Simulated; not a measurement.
# C6H15In: single points with varied inputs, part 2 of 2

Gaussian basis; the settings change from run to run.

### Step 8. wB97M-V/def2-mTZVP

Set apart from the defaults: coordinates scaled by 1.12, density fitting with def2-universal-jkfit.

in.yaml reads:

```yaml
crystal:
  periodic: [false, false, false]
  atoms:
    - {symbol: C, position_ang: [0.554497, -3.018045, -1.865414]}
    - {symbol: C, position_ang: [0.884024, -1.595974, -0.987986]}
    - {symbol: C, position_ang: [1.748385, -1.936064, 0.446192]}
    - {symbol: In, position_ang: [-1.137107, -0.318468, -0.448658]}
    - {symbol: C, position_ang: [-0.996092, 2.042842, 0.191379]}
    - {symbol: C, position_ang: [-2.132522, 2.454895, 1.394698]}
    - {symbol: C, position_ang: [0.584923, 2.501669, 0.637111]}
    - {symbol: H, position_ang: [-0.000815, -2.790371, -2.932913]}
    - {symbol: H, position_ang: [-0.172536, -3.778663, -1.236347]}
    - {symbol: H, position_ang: [1.589091, -3.635207, -2.116077]}
    - {symbol: H, position_ang: [1.573795, -0.852454, -1.680062]}
    - {symbol: H, position_ang: [2.064470, -0.920970, 1.054897]}
    - {symbol: H, position_ang: [2.785780, -2.549601, 0.199823]}
    - {symbol: H, position_ang: [1.102249, -2.642160, 1.213906]}
    - {symbol: H, position_ang: [-2.877765, -1.205399, -0.482204]}
    - {symbol: H, position_ang: [-1.295786, 2.644768, -0.838617]}
    - {symbol: H, position_ang: [-2.099356, 3.659294, 1.642417]}
    - {symbol: H, position_ang: [-3.278718, 2.177887, 1.065991]}
    - {symbol: H, position_ang: [-1.906166, 1.873870, 2.450926]}
    - {symbol: H, position_ang: [0.953978, 1.924890, 1.654573]}
    - {symbol: H, position_ang: [0.648772, 3.707112, 0.873202]}
    - {symbol: H, position_ang: [1.406897, 2.256150, -0.236850]}
basis:
  gaussian: {orbitals: def2-mTZVP, fitting: {mean_field: def2-universal-jkfit}}
hamiltonian: {xc: {name: wB97M-V}}
output: {forces: true}
```

Started as:

```
$ dft run in.yaml --threads 4 --pin off --events-out ev --progress --plain --max-ram 66560MiB --backend cpu
```

The program printed (excerpt; [...] marks lines left out):

```text
Functional definition: wB97M-V
  name "wB97M-V"
  cite "Mardirossian & Head-Gordon, J. Chem. Phys. 144, 214110 (2016) doi:10.1063/1.4952647"
  cite "Becke, J. Chem. Phys. 107, 8554 (1997) doi:10.1063/1.475007"
  cite "Vydrov & Van Voorhis, J. Chem. Phys. 133, 244103 (2010) doi:10.1063/1.3521275"
  # Of w^i u^j: cxij and so on, Table III.
[...]
  gx(w, u) = 1 - cx + cx01*u + cx10*w
  gss(w, u) = css00 + css04*u^4 + css10*w + css20*w^2 + css43*w^4*u^3
  gos(w, u) = cos00 + cos10*w + (cos20 + cos21*u)*w^2 + (cos60 + cos61*u)*w^6
[...]
      + integral(e_c_pw_mod_opposite_spin*gos(b97_w_opposite, b97_u_opposite)) + vv10(b, c)
938 factors; integrals over basis functions are off by at most 8.0e-1 eV
938 factors; integrals over basis functions are off by at most 3.4e-6 eV
[...]
Atom 12 at     2.785780    -2.549601     0.199823 Å, force    -2.686132     1.592019     0.548579 eV/Å
Atom 13 at     1.102249    -2.642160     1.213906 Å, force     1.580610     1.839216    -2.058850 eV/Å
Atom 14 at    -2.877765    -1.205399    -0.482204 Å, force     1.512452     0.786293     0.015780 eV/Å
Atom 15 at    -1.295786     2.644768    -0.838617 Å, force     0.778950    -1.403088     2.682007 eV/Å
Atom 16 at    -2.099356     3.659294     1.642417 Å, force    -0.024197    -3.093987    -0.716366 eV/Å
Atom 17 at    -3.278718     2.177887     1.065991 Å, force     3.034065     0.674814     0.735124 eV/Å
Atom 18 at    -1.906166     1.873870     2.450926 Å, force    -0.498711     1.448697    -2.789011 eV/Å
Atom 19 at     0.953978     1.924890     1.654573 Å, force    -1.054580     1.429450    -2.635250 eV/Å
Atom 20 at     0.648772     3.707112     0.873202 Å, force    -0.257122    -3.098124    -0.638704 eV/Å
Atom 21 at     1.406897     2.256150    -0.236850 Å, force    -2.238956     0.580512     2.190691 eV/Å
Dipole moment:     0.101446     0.078710    -0.043555 e Å
```

Wall time 18 s (4 threads, shared host); peak memory 0.92 GiB.

Largest force 3.194 eV/Å, dipole 0.65 D.

### Step 9. r2SCAN/def2-TZVPD

Options: relativity set to none.

in.yaml reads:

```yaml
crystal:
  periodic: [false, false, false]
  atoms:
    - {symbol: C, position_ang: [0.495087, -2.694683, -1.665548]}
    - {symbol: C, position_ang: [0.789307, -1.424977, -0.882130]}
    - {symbol: C, position_ang: [1.561058, -1.728629, 0.398386]}
    - {symbol: In, position_ang: [-1.015274, -0.284346, -0.400587]}
    - {symbol: C, position_ang: [-0.889368, 1.823966, 0.170874]}
    - {symbol: C, position_ang: [-1.904037, 2.191870, 1.245266]}
    - {symbol: C, position_ang: [0.522253, 2.233633, 0.568849]}
    - {symbol: H, position_ang: [-0.000727, -2.491403, -2.618672]}
    - {symbol: H, position_ang: [-0.154050, -3.373807, -1.103882]}
    - {symbol: H, position_ang: [1.418831, -3.245721, -1.889354]}
    - {symbol: H, position_ang: [1.405174, -0.761120, -1.500055]}
    - {symbol: H, position_ang: [1.843277, -0.822295, 0.941872]}
    - {symbol: H, position_ang: [2.487303, -2.276429, 0.178414]}
    - {symbol: H, position_ang: [0.984151, -2.359071, 1.083845]}
    - {symbol: H, position_ang: [-2.569433, -1.076249, -0.430539]}
    - {symbol: H, position_ang: [-1.156952, 2.361400, -0.748765]}
    - {symbol: H, position_ang: [-1.874425, 3.267226, 1.466444]}
    - {symbol: H, position_ang: [-2.927427, 1.944542, 0.951778]}
    - {symbol: H, position_ang: [-1.701934, 1.673098, 2.188326]}
    - {symbol: H, position_ang: [0.851766, 1.718652, 1.477297]}
    - {symbol: H, position_ang: [0.579261, 3.309921, 0.779645]}
    - {symbol: H, position_ang: [1.256158, 2.014420, -0.211473]}
basis:
  gaussian: {orbitals: def2-TZVPD}
hamiltonian: {xc: {name: r2SCAN}, pseudopotentials: {relativity: none}}
```

Started as:

```
$ dft run in.yaml --threads 4 --pin off --events-out ev --progress --plain --max-ram 66560MiB --backend cuda --devices 0, --max-vram 37GiB
```

The program printed:

```text
Functional definition: r2SCAN
  name "r2SCAN"
  cite "Furness, Kaplan, Ning, Perdew & Sun, J. Phys. Chem. Lett. 11, 8208 (2020) doi:10.1021/acs.jpclett.0c02405"
  cite "Furness, Kaplan, Ning, Perdew & Sun, J. Phys. Chem. Lett. 11, 9248 (2020) doi:10.1021/acs.jpclett.0c03077"
  parent r2scan
  parameter k0 = 0.174
  parameter k1 = 0.065
  parameter a1 = 4.9479
  exchange = r2scan_x(k0 = k0, k1 = k1, a1 = a1)
  correlation = r2scan_c
2240 factors; their error is unknown
mean field evaluation 1: about -11611.2011 eV, gradient 1.1e2 eV
mean field evaluation 2: about -11521.1562 eV, gradient 2.0e2 eV
mean field evaluation 4: about -11639.7526 eV, gradient 1.5e1 eV
mean field evaluation 8: about -11640.2618 eV, gradient 4.0e-1 eV
mean field evaluation 16: about -11640.1719 eV, gradient 3.1e-3 eV
mean field -11640.17194267 eV, -427.7684289013 hartree, gradient 8.7e-6 eV, S^2 0.000000; 0 other end points of the search recorded, 0 dependent functions left out
reference -11640.17196766 eV, -427.7684298195 hartree; 36, 36 occupied and 377, 377 virtual orbitals, 2240 factors
Total energy: -11640.17196766 eV, -427.7684298195 hartree
```

Wall time 8 s (1 × H100 (card shared with other runs) with 4 threads, shared host); peak host memory 0.94 GiB.

### Step 10. rPW86-PBE/def2-TZVP

Edit in.yaml of step 9 so:

```diff
@@ -26,3 +26,3 @@
 basis:
-  gaussian: {orbitals: def2-TZVPD}
-hamiltonian: {xc: {name: r2SCAN}, pseudopotentials: {relativity: none}}
+  gaussian: {orbitals: def2-TZVP}
+hamiltonian: {xc: {name: rPW86-PBE}}
```

Started as:

```
$ dft run in.yaml --threads 4 --pin off --events-out ev --progress --plain --max-ram 66560MiB --backend cpu
```

The program printed:

```text
Functional definition: rPW86-PBE
  name "rPW86-PBE"
  cite "Murray, Lee & Langreth, J. Chem. Theory Comput. 5, 2754 (2009) doi:10.1021/ct900365q"
  cite "Perdew, Burke & Ernzerhof, Phys. Rev. Lett. 77, 3865 (1996) doi:10.1103/PhysRevLett.77.3865"
  parent pbe
  exchange = rpw86_x
  correlation = pbe_c
2128 factors; their error is unknown
mean field evaluation 1: about -11625.4144 eV, gradient 1.3e2 eV
mean field evaluation 2: about -11456.6338 eV, gradient 2.5e2 eV
mean field evaluation 4: about -11661.8472 eV, gradient 2.6e1 eV
mean field evaluation 8: about -11663.4858 eV, gradient 2.7e-1 eV
mean field evaluation 16: about -11663.4087 eV, gradient 9.4e-4 eV
mean field -11663.40872748 eV, -428.6223649923 hartree, gradient 3.4e-5 eV, S^2 0.000000; 0 other end points of the search recorded, 0 dependent functions left out
reference -11663.40889989 eV, -428.6223713286 hartree; 36, 36 occupied and 290, 290 virtual orbitals, 2128 factors
Total energy: -11663.40889989 eV, -428.6223713286 hartree
```

It took 13 s on 4 threads, shared host; peak memory 0.7 GiB.

### Step 11. All runs side by side

```csv
level,charge,multiplicity,geometry,functions,energy (eV),time
revPBE/def2-mTZVPP,0,3,relaxed,225,-11638.069,28 s
r2SCANh/x2c-TZVPPall,0,1,relaxed,456,-166498.606,15 s
r2SCAN0/def2-SVPD,0,1,relaxed,272,-11632.048,8 s
PBE-QIDH/def2-SVPD,0,3,shaken,272,-11604.706,85 s
RPBE/def2-TZVP,0,1,relaxed,326,-11647.069,8.5 s
wB97/def2-TZVPP,0,1,relaxed,446,-11642.343,11 s
wB97M-V/def2-mTZVP,0,1,scaled,195,-11630.444,18 s
r2SCAN/def2-TZVPD,0,1,relaxed,413,-11640.172,8 s
rPW86-PBE/def2-TZVP,0,1,relaxed,326,-11663.409,13 s
```

### Step 12. What came out

This closing draws on all 2 parts.

| quantity | value |
| --- | --- |
| runs | 9 |
| quickest | r2SCAN/def2-TZVPD, 8 s |
| slowest | PBE-QIDH/def2-SVPD, 85 s |
| spread of total energies, same state and geometry | 154866.6 eV |
| dipole, same state and geometry | 0.81 to 0.88 D |

**Reading.** Run time spans a factor of 11, from r2SCAN/def2-TZVPD to PBE-QIDH/def2-SVPD. The jobs differ in tasks and options as well as level. The totals spread over 154867 eV; they can't be compared across methods or bases. Some of these runs are scalar-relativistic and others not, which shifts the totals of all-electron atoms past neon by eV; core potentials, where a basis has them, take the core out of the total altogether. At that geometry and state the dipole changes by 9 % between the lowest and highest value.

Hardware for the timed runs behind this: 4 threads (processor not recorded), plus one NVIDIA H100 GPU for 3 of the runs. Some GPUs were shared with other jobs. The program was a development build.
